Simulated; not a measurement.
**YSi+ (triplet): one geometry, many settings**

Aim: run YSi+ (triplet) at one geometry under a spread of methods and options, and see what each costs and gives.

The runs use an electronic-structure code, Gaussian basis; the settings change from run to run.

24 further runs of the same task are left out: 12 for a known fault of the program, 6 that didn't finish, 6 set aside as unsound or not needed.

## 1. The system

The geometry is a PBE0/def2-TZVP stationary point (not a proven minimum) of the parent state, kept for this charge and spin. No spin-orbit coupling is included. Elements past krypton take def2 core potentials.

2 atoms, charge 1, spin multiplicity 3.

Atoms are counted from 1 here; the program's logs count them from 0.

Bond lengths: Y1–Si2 2.663 Å.

Coordinates:

```tsv
atom	x (Å)	y (Å)	z (Å)
Y1	0.0000	0.0000	0.0000
Si2	0.0000	0.0000	2.6630
```

## 2. MP2 on UHF/def2-SVP

File in.yaml:

```yaml
crystal:
  periodic: [false, false, false]
  atoms:
    - {symbol: Y, position_ang: [0.000000, 0.000000, 0.000000]}
    - {symbol: Si, position_ang: [0.000000, 0.000000, 2.663000]}
basis:
  gaussian: {orbitals: def2-SVP}
total_charge: 1
magnetization: {spin_polarized: true, initial_magnetization: 2}
correlation: {method: mp2, electrons: valence}
accuracy: high
```

Run with:

```bash
> dft run in.yaml --threads 1 --pin off --events-out ev --progress --plain --max-ram 2393MiB
```

What it wrote (excerpt; [...] marks lines left out):

```text
Functional definition: HF
  name "HF"
  cite "Fock, Z. Phys. 61, 126 (1930) doi:10.1007/BF01340294"
  parent pbe
[...]
878 factors; integrals over basis functions are off by at most 3.2e-9 eV
[...]
mean field -8882.19176659 eV, -326.4145268565 hartree, gradient 2.5e-8 eV, S^2 2.945133; 35 other end points of the search recorded, 0 dependent functions left out
5 core orbitals not correlated: weight in the atoms' cores, before any rotation towards them, 1.000 or more for the frozen orbitals, at most 0.000 for the correlated occupied ones
reference -8882.19176659 eV, -326.4145268565 hartree; 8, 6 occupied and 36, 38 virtual orbitals, 878 factors
second order -5.02248910 eV of doubles, -0.00000000 eV of singles
Total energy: -8887.21425570 eV, -326.5990999268 hartree
```

Wall time 2.7 s (1 thread of AMD EPYC 9R45, shared host).

From the report: ⟨S²⟩ of the determinant 2.945 (pure triplet: 2.00). The determinant is far from a pure spin state, so its energy mixes those of several spin states (harmless only where they are near-degenerate, as at dissociation).

## 3. CCSD/def2-SVP

in.yaml: that of step 2 with these lines changed.

```diff
@@ -9,3 +9,5 @@
 magnetization: {spin_polarized: true, initial_magnetization: 2}
-correlation: {method: mp2, electrons: valence}
+hamiltonian: {xc: {name: r2SCAN}}
+correlation: {method: ccsd, electrons: valence}
 accuracy: high
+scf: {lower_state_search: off}
```

The command is unchanged.

What it wrote (excerpt; [...] marks lines left out):

```text
Functional definition: r2SCAN
  name "r2SCAN"
  cite "Furness, Kaplan, Ning, Perdew & Sun, J. Phys. Chem. Lett. 11, 8208 (2020) doi:10.1021/acs.jpclett.0c02405"
  cite "Furness, Kaplan, Ning, Perdew & Sun, J. Phys. Chem. Lett. 11, 9248 (2020) doi:10.1021/acs.jpclett.0c03077"
  parent r2scan
[...]
878 factors; integrals over basis functions are off by at most 3.2e-9 eV
[...]
mean field -8907.16619856 eV, -327.3323203029 hartree, gradient 2.1e-8 eV, S^2 2.159993; 0 other end points of the search recorded, 0 dependent functions left out
5 core orbitals not correlated: weight in the atoms' cores, before any rotation towards them, 1.000 or more for the frozen orbitals, at most 0.000 for the correlated occupied ones
reference -8881.08478955 eV, -326.3738462005 hartree; 8, 6 occupied and 36, 38 virtual orbitals, 878 factors
second order -6.17064489 eV of doubles, -0.26178293 eV of singles
cycle   1  -6.23469287 eV  change    1.7e-1 eV  update   1.5e-1
[...]
cycle  40  -6.70316783 eV  change  -4.9e-10 eV  update  5.1e-10
Total energy: -8887.78795738 eV, -326.6201830747 hartree
Checks for a lower state left out: stability, starts, cluster_reference, orbital_swaps, neighbouring_geometries, increment
```

Wall time 7 s (1 thread of AMD EPYC 9R45, shared host).

From the report: ⟨S²⟩ of the determinant 2.160 (pure triplet: 2.00); correlation -6.7032 eV; T1 0.093; largest double amplitude 0.17. The orbitals are Kohn-Sham ones, so correlation energy and T1 don't compare with those on Hartree-Fock orbitals.

## 4. CCSDT/def2-SVP

File in.yaml:

```yaml
crystal:
  periodic: [false, false, false]
  atoms:
    - {symbol: Y, position_ang: [0.000000, 0.000000, 0.000000]}
    - {symbol: Si, position_ang: [0.000000, 0.000000, 2.663000]}
basis:
  gaussian: {orbitals: def2-SVP}
total_charge: 1
magnetization: {spin_polarized: false, initial_magnetization: 2}
hamiltonian: {xc: {name: r2SCAN}}
correlation: {method: ccsdt, electrons: outside_noble_gas}
```

The command is unchanged.

What it wrote (excerpt; [...] marks lines left out):

```text
Functional definition: r2SCAN
  name "r2SCAN"
  cite "Furness, Kaplan, Ning, Perdew & Sun, J. Phys. Chem. Lett. 11, 8208 (2020) doi:10.1021/acs.jpclett.0c02405"
  cite "Furness, Kaplan, Ning, Perdew & Sun, J. Phys. Chem. Lett. 11, 9248 (2020) doi:10.1021/acs.jpclett.0c03077"
  parent r2scan
[...]
786 factors; integrals over basis functions are off by at most 1.3e-7 eV
[...]
mean field -8907.07739409 eV, -327.3290567988 hartree, gradient 4.5e-6 eV, S^2 2.000000; 12 other end points of the search recorded, 0 dependent functions left out
unrestricted determinant -8882.19176657 eV, -326.4145268557 hartree, S^2 2.9451
9 core orbitals not correlated: weight in the atoms' cores, before any rotation towards them, 0.998 or more for the frozen orbitals, at most 0.002 for the correlated occupied ones
reference -8881.00253076 eV, -326.3708232457 hartree; 4, 2 occupied and 36, 38 virtual orbitals, 786 factors
second order -3.19692018 eV of doubles, -0.26120309 eV of singles
cycle   1  -3.39360133 eV  change    3.8e-2 eV  update   1.6e-1
[...]
cycle  37  -4.04197187 eV  change   -3.3e-7 eV  update   5.7e-7
Total energy: -8885.04450263 eV, -326.5193629723 hartree
```

It took 18 s on 1 thread of AMD EPYC 9R45, shared host.

From the report: correlation -4.0420 eV; T1 0.106; largest double amplitude 0.20. The orbitals are Kohn-Sham ones, so correlation energy and T1 don't compare with those on Hartree-Fock orbitals.

## 5. All runs side by side

```tsv
level	correlated	functions	energy (eV)	time
MP2 on UHF/def2-SVP	valence	49	-8887.2143	2.7 s
CCSD/def2-SVP (on r2SCAN orbitals)	valence	49	-8887.7880	7 s
CCSDT/def2-SVP (on r2SCAN orbitals)	outside noble gas	49	-8885.0445	18 s
```

## 6. Results

| quantity | value |
| --- | --- |
| runs | 3 |
| quickest | MP2 on UHF/def2-SVP, 2.7 s |
| slowest | CCSDT/def2-SVP (on r2SCAN orbitals), 18 s |

What this shows: Total energies in different bases, with other cores or another treatment of relativity can't be set against each other. CCSDT/def2-SVP (on r2SCAN orbitals) took 7 times as long as MP2 on UHF/def2-SVP; the jobs differ in more than the method.
